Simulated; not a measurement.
Program: an electronic-structure code.

The input (input.yaml):

```yaml
accuracy: low
crystal:
  lattice:
    - [-3.337329, 2.908792, 6.974791]
    - [2.69599, -2.204626, 6.974791]
    - [4.254018, 5.113418, 0.0]
  atoms:
    - { symbol: Li, position: [0.25681642, 0.41932531, 0.27811446] }
    - { symbol: Li, position: [0.47479072, 0.37216139, -0.00659776] }
    - { symbol: Li, position: [0.24055907, 0.84416246, 0.2391456] }
    - { symbol: Li, position: [0.28739825, 0.11469701, 0.16873004] }
    - { symbol: Li, position: [0.23944962, 0.21946249, 0.80826644] }
    - { symbol: Mn, position: [0.04807156, 0.64964014, 0.93253483], spin: 3.5 }
    - { symbol: Mn, position: [0.44081306, 0.84953441, 0.54828937], spin: 3.5 }
    - { symbol: Co, position: [0.86138079, 0.03608309, 0.18528875], spin: 1.8 }
    - { symbol: Co, position: [0.66319428, 0.46208615, 0.36970728], spin: 1.8 }
    - { symbol: O, position: [0.35207911, 0.10904861, 0.42761176] }
    - { symbol: O, position: [0.58854066, 0.13699285, 0.17045424] }
    - { symbol: O, position: [0.45834551, 0.41383454, 0.41608884] }
    - { symbol: O, position: [0.24283959, 0.77752274, 0.56535208] }
    - { symbol: O, position: [0.51687494, 0.75587888, 0.2461613] }
    - { symbol: O, position: [-0.0108166, 0.77998996, 0.2366756] }
    - { symbol: O, position: [0.2707262, 0.6712159, 0.93824019] }
    - { symbol: O, position: [0.1028001, 0.05122572, 0.08497399] }
    - { symbol: O, position: [0.86645479, 0.46950913, 0.3228727] }
    - { symbol: O, position: [0.17011293, 0.37771517, 0.04584391] }
    - { symbol: Li, position: [0.62750317, 0.98670536, 0.88750504] }
    - { symbol: Li, position: [0.98150106, 0.84599235, 0.51461575] }
    - { symbol: Li, position: [0.72242938, 0.33317602, 0.76623246] }
    - { symbol: Li, position: [0.51955054, 0.66776126, 0.96788275] }
    - { symbol: Li, position: [0.86401203, 0.52488003, 0.58629816] }
    - { symbol: Li, position: [0.76694638, 0.7435958, 0.25486371] }
    - { symbol: Mn, position: [0.56409963, 0.12467086, 0.43952119], spin: 3.5 }
    - { symbol: Mn, position: [0.94192106, 0.34446005, 0.04886047], spin: 3.5 }
    - { symbol: Co, position: [0.33256599, 0.52830981, 0.64837841], spin: 1.8 }
    - { symbol: Co, position: [0.1368828, 0.95983132, 0.83870135], spin: 1.8 }
    - { symbol: O, position: [0.81841168, 0.63733998, 0.94347967] }
    - { symbol: O, position: [0.08252295, 0.5943642, 0.67184422] }
    - { symbol: O, position: [0.90796032, 0.93625104, 0.91577948] }
    - { symbol: O, position: [0.69264429, 0.39872731, 0.07037437] }
    - { symbol: O, position: [1.00308844, 0.22738722, 0.79264321] }
    - { symbol: O, position: [0.47535301, 0.2762558, 0.73839916] }
    - { symbol: O, position: [0.79195218, 0.12566033, 0.4454374] }
    - { symbol: O, position: [0.61945437, 0.55520606, 0.61029169] }
    - { symbol: O, position: [0.4132266, 0.9172638, 0.80886676] }
    - { symbol: O, position: [0.6639275, 0.84994195, 0.53375573] }
magnetization:
  spin_polarized: true
basis:
  ecutwfc: 420.0
kpoints:
  mp_grid: { grid: [2, 2, 2] }
hamiltonian:
  xc: pbe
scf:
  occupations: { method: fermi_dirac, width: 0.05 }
  lower_state_search: "off"
  max_iter: 71
md:
  timestep: 1
  n_steps: 20
  ensemble: nve
  temperature: 1560.0
  initial_velocities: maxwell_boltzmann
  seed: 165075
  friction: 0.05
  temperature_schedule: [{ n_steps: 10, end_temperature: 100.0 }]
```

Command:

```bash
$ dft run input.yaml --threads 4 --pin off --max-ram 10240MiB --backend cpu --events-out ev --progress --plain --runs-dir out
```

Problem. What happens when this is run?

Solution. The input was rejected before any iteration.

```
Error: invalid value for `md.friction`: only applies to ensemble: nvt_langevin or npt_langevin — drop it or switch ensemble
```

Cost: the PBE dynamics run behind this (39 atoms in its input) lasted 0.02 s of wall time on 4 threads of Intel Xeon Platinum 8488C (Sapphire Rapids). The host was shared with other jobs. The program was a development build.
